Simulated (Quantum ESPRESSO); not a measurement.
## MnRu: band structure with PBEsol

The system is MnRu.

```
CELL_PARAMETERS angstrom
2.62522 0.00000 0.00000
-1.31261 2.27351 0.00000
0.00000 0.00000 4.06551
ATOMIC_POSITIONS crystal
Ru 0.33333 0.66667 0.00000
Mn 0.66667 0.33333 0.50000
```

The cell comes from a database or a generator and needn't be the stable form of this composition.

```
Program             : Quantum ESPRESSO 7.5
Task                : band structure
Functional          : PBEsol
Potentials or basis : GBRV 1.5 PBEsol
Cutoff              : 612 eV
Density cutoff      : 4898 eV
k mesh              : 12 × 12 × 7
Occupations         : fermi-dirac, width 0.05 eV
Spin                : collinear spin, ferromagnetic start
Starting moments    : [1.0, 4.0] μB
Mixing beta         : 0.3
Most SCF iterations : 120
SCF threshold       : 4e-10 Ry
```

```yaml
Pressure: -4.8 GPa
Band_gap_on_the_k_mesh: none (metal or under the smearing width)
Net_moment: 0.00 μB per cell
Absolute_moment: 0.00 μB per cell
Valence_electrons_inside_the_program's_atomic_spheres: Ru 13.64; Mn 13.51
```

Stress tensor (GPa, compression positive):
```
-5.24  0.00  0.00
 0.00 -5.24  0.00
 0.00  0.00 -3.88
```

Levels at the corners of the path, in eV from the Fermi level:
Spin up:
```
point  band 13  band 14  band 15  band 16  band 17  band 18  band 19  band 20
    Γ    -1.18    -0.75    -0.75    -0.69    -0.69     1.41     1.49     1.49
    M    -1.72    -1.09    -0.58     1.36     2.08     2.25     3.62     6.15
    K    -3.00    -1.22    -0.33     1.24     1.47     1.75     6.26     6.93
    Γ    -1.18    -0.75    -0.75    -0.69    -0.69     1.41     1.49     1.49
    A    -2.61    -1.46    -1.46    -1.35     0.85     0.85     1.12     1.12
    L    -0.78    -0.17     0.48     0.88     1.44     2.26     2.86     3.63
    H    -2.79    -1.52    -0.52    -0.23     1.33     1.58     6.78     9.15
    A    -2.61    -1.46    -1.46    -1.35     0.85     0.85     1.12     1.12
    L    -0.78    -0.17     0.48     0.88     1.44     2.26     2.86     3.63
    M    -1.72    -1.09    -0.58     1.36     2.08     2.25     3.62     6.15
    K    -3.00    -1.22    -0.33     1.24     1.47     1.75     6.26     6.93
    H    -2.79    -1.52    -0.52    -0.23     1.33     1.58     6.78     9.15
```
Spin down:
```
point  band 13  band 14  band 15  band 16  band 17  band 18  band 19  band 20
    Γ    -1.18    -0.75    -0.75    -0.69    -0.69     1.41     1.49     1.49
    M    -1.72    -1.09    -0.58     1.36     2.08     2.25     3.62     6.15
    K    -3.00    -1.22    -0.33     1.24     1.47     1.75     6.26     6.93
    Γ    -1.18    -0.75    -0.75    -0.69    -0.69     1.41     1.49     1.49
    A    -2.61    -1.46    -1.46    -1.35     0.85     0.85     1.12     1.12
    L    -0.78    -0.17     0.48     0.88     1.44     2.26     2.86     3.63
    H    -2.79    -1.52    -0.52    -0.23     1.33     1.58     6.78     9.15
    A    -2.61    -1.46    -1.46    -1.35     0.85     0.85     1.12     1.12
    L    -0.78    -0.17     0.48     0.88     1.44     2.26     2.86     3.63
    M    -1.72    -1.09    -0.58     1.36     2.08     2.25     3.62     6.15
    K    -3.00    -1.22    -0.33     1.24     1.47     1.75     6.26     6.93
    H    -2.79    -1.52    -0.52    -0.23     1.33     1.58     6.78     9.15
```

Wall time 3.7 min on 2 MPI ranks on Intel(R) Xeon(R) Processor @ 2.50GHz (Skylake/Cascade Lake), on a shared host, peak memory 0.22 GiB a rank.

Caveat: the starting moments collapsed, and a magnetic state may lie lower.
